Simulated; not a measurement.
# MnGa6: one candidate structure

Aim: relax MnGa6 from this start, structure listed in a database for this formula (Cmcm, No. 63), and see where it ends.

Method: DFT PBE, scalar-relativistic, plane waves, PAW.

**1. The system as given**

Symmetry: Cmcm, No. 63, orthorhombic system. Conventional cell: a = 7.603 Å, b = 6.560 Å, c = 8.911 Å, α = 90.00°, β = 90.00°, γ = 90.00°. Mn (site symmetry m2m) has 10 Ga at 2.47 to 2.68 Å as nearest neighbours. Ga (site symmetry 2) is surrounded by 2 Mn at 2.61 Å and 9 Ga at 2.64 to 2.89 Å. Ga (site symmetry m) has 1 Mn at 2.47 Å and 10 Ga at 2.48 to 3.00 Å as nearest neighbours. Ga (site symmetry m) is surrounded by 2 Mn at 2.57 to 2.68 Å and 9 Ga at 2.73 to 3.00 Å.

As a file:

```
CELL_PARAMETERS angstrom
3.80149 -3.27997 0.00000
3.80149 3.27997 0.00000
0.00000 0.00000 8.91122
ATOMIC_POSITIONS crystal
Mn 0.55272 0.44728 0.25000
Mn 0.44728 0.55272 0.75000
Ga 0.67353 0.67353 0.50000
Ga 0.67353 0.67353 0.00000
Ga 0.32647 0.32647 0.50000
Ga 0.32647 0.32647 0.00000
Ga 0.86830 0.13170 0.40037
Ga 0.13170 0.86830 0.59963
Ga 0.86830 0.13170 0.09963
Ga 0.13170 0.86830 0.90037
Ga 0.40058 0.95845 0.25000
Ga 0.95845 0.40058 0.75000
Ga 0.59942 0.04155 0.75000
Ga 0.04155 0.59942 0.25000
```

**2. Quick check of gap, pressure and forces**

input.yaml reads:

```yaml
crystal:
  lattice:
    - [3.80149, -3.279966, 0.0]
    - [3.80149, 3.279966, 0.0]
    - [0.0, 0.0, 8.911217]
  atoms:
    - { symbol: Mn, position: [0.55272, 0.44728, 0.25], spin: 4.0 }
    - { symbol: Mn, position: [0.44728, 0.55272, 0.75], spin: 4.0 }
    - { symbol: Ga, position: [0.673531, 0.673531, 0.5] }
    - { symbol: Ga, position: [0.673531, 0.673531, 0.0] }
    - { symbol: Ga, position: [0.326469, 0.326469, 0.5] }
    - { symbol: Ga, position: [0.326469, 0.326469, 0.0] }
    - { symbol: Ga, position: [0.868295, 0.131705, 0.400372] }
    - { symbol: Ga, position: [0.131705, 0.868295, 0.599628] }
    - { symbol: Ga, position: [0.868295, 0.131705, 0.099628] }
    - { symbol: Ga, position: [0.131705, 0.868295, 0.900372] }
    - { symbol: Ga, position: [0.400576, 0.958446, 0.25] }
    - { symbol: Ga, position: [0.958446, 0.400576, 0.75] }
    - { symbol: Ga, position: [0.599424, 0.041554, 0.75] }
    - { symbol: Ga, position: [0.041554, 0.599424, 0.25] }
basis:
  ecutwfc: 420
kpoints:
  mp_grid: { grid: [4, 4, 2] }
hamiltonian:
  xc: pbe
scf:
  occupations: { method: gaussian, width: 0.1 }
  lower_state_search: "off"
output:
  forces: true
  stress: true
  eigenvalues: true
  populations: true
magnetization:
  spin_polarized: true
```

Run with:

```console
dft run input.yaml --threads 4 --pin off --max-ram 10240MiB --backend cpu --events-out ev --progress --plain --runs-dir out
```

Log (excerpt; [...] marks lines left out):

```text
Warning: RAYON_NUM_THREADS=4 ignored (pool sized by the plan → 4); use --threads N
[...]
Pseudopotentials: kind: paw
Pseudopotential: Mn, paw, valence charge 15, recommended cutoff 420 eV (normal), Mn.paw
Pseudopotential: Ga, paw, valence charge 13, recommended cutoff 420 eV (normal), Ga.paw
Functional definition: PBE
[...]
Crystal: 14 atoms, lattice volume = 222.224 Å³
Basis set: ecut = 420 eV, 4367 PW (Γ), exchange–correlation on 72×72×120 points (8 copies of the dense FFT grid, shifted against one another)
Bands: 117, of which v1, the nominal top of the filled ones, is band 93 counted from 1 (92 counted from 0)
Symmetry: 8 space group operations
Space group: Cmcm (ITA 63), of the structure as read, at distance tolerance 6.1e-5 Å
Magnetic group: BNS 63.457 (UNI 555), of the structure as read, at distance tolerance 6.1e-5 Å
k-points: 14 of 32
[...]
Starting moments: Σ|m| = 8 μB on 2 of 14 sites
[...]
SCF iter   1: F=—  HF=-53198.227464 eV  |F-HF|=—  |Δ(HF+E_count)|=         —  Δρ=1.30e-1 (↑1.97e-2 ↓1.30e-1)  dr2=6.69e1  dr2_m=8.40e0  M=2.711 μB ∫|m|=4.433 μB  β_m=0.30  ethr=3.10e-3  ⟨swp⟩=5.2  Hψ=10749  notcnv=0  defer=35
[...]
spin=Collinear: Kerker preconditioning applied to the charge; magnetization (m = ρ↑ − ρ↓) channel mixes plain (no charge-response kernel on spin).
[...]
spin-set hold released at iteration 2 (the charge has settled, or the pull on large starting moments outlasts its swing): the magnetisation degrees of freedom join the quasi-Newton model from the next iteration; the mixer history was flushed
[...]
WARN: the starting moments were not kept: the SCF closed with an absolute magnetisation of 2.6e-5 μB, where they sum to 8 μB in size (2 sites). That is at most 0.1 of that sum. Measured as dr2_m measures the in/out step, that magnetisation stands 1.5e-10 eV from none, at or under the [...]
SCF converged after 25 iterations
Magnetization: 0.0000 μB (93.0000 up, 93.0000 down)
Absolute magnetization: 0.0000 μB (∫|ρ↑−ρ↓|, with the PAW one-centre terms)
Spin contamination: 0.0000 ħ² per cell (⟨S²⟩ above its minimum at these occupations)
[...]
Free energy (F): -53194.161917 eV
[...]
E sigma→0 (E₀):  -53194.153968 eV
Entropy (-TS):   -0.015899 eV (-1.136 meV/atom)
Fermi energy:    12.329204 eV
[...]
--- Forces (eV/Å), atoms counted from 1 ---
  atom   1  Mn     0.00000000    -0.06389165     0.00000000
  atom   2  Mn     0.00000000     0.06389165     0.00000000
  atom   3  Ga    -0.01401794    -0.00000000     0.00000000
  atom   4  Ga    -0.01401794    -0.00000000     0.00000000
  atom   5  Ga     0.01401794    -0.00000000     0.00000000
  atom   6  Ga     0.01401794    -0.00000000     0.00000000
  atom   7  Ga     0.00000000    -0.07312666    -0.11562258
  atom   8  Ga     0.00000000     0.07312666     0.11562258
[...]
--- Stress (GPa, compression-positive) ---
        0.722900       0.000000       0.000000
        0.000000       1.188958       0.000000
        0.000000       0.000000       0.645117
  P = ⅓ Tr σ = 0.8523 GPa (8.523 kbar)
--- Band table (eV; the first three rows and the last of 28) ---
[...]
--- Löwdin populations: 14 sites ---
  site symbol       q [e]    m [muB]
     0     Mn     14.5410     0.0000
     1     Mn     14.5410     0.0000
     2     Ga     13.0790     0.0000
     3     Ga     13.0790     0.0000
     4     Ga     13.0790     0.0000
     5     Ga     13.0790     0.0000
     6     Ga     13.0254    -0.0000
     7     Ga     13.0254    -0.0000
     8     Ga     13.0254    -0.0000
     9     Ga     13.0254    -0.0000
    10     Ga     13.0275     0.0000
    11     Ga     13.0275     0.0000
    12     Ga     13.0275     0.0000
    13     Ga     13.0275     0.0000
  spilling = 0.002099 (of n_electrons = 186.000000)
```

Run time: 48 s. Hardware: 4 threads of Intel Xeon Platinum 8259CL at 2.50GHz (Skylake/Cascade Lake), shared host; peak memory 1.2 GiB.

Per atom:

| atom | Löwdin electrons |
| --- | --- |
| Mn1 | 14.54 |
| Mn2 | 14.54 |
| Ga3 | 13.08 |
| Ga4 | 13.08 |
| Ga5 | 13.08 |
| Ga6 | 13.08 |
| Ga7 | 13.03 |
| Ga8 | 13.03 |
| Ga9 | 13.03 |
| Ga10 | 13.03 |
| Ga11 | 13.03 |
| Ga12 | 13.03 |
| Ga13 | 13.03 |
| Ga14 | 13.03 |

The Löwdin counts miss 0.39 of the 186 electrons, which the atomic orbitals do not span, so they are no charges.

Read-out: pressure 0.9 GPa, largest force 0.14 eV/Å, gap on this mesh none (metal). The gap decides the next run's mesh: 8×8×4 points.

[end of part 1 of 2]
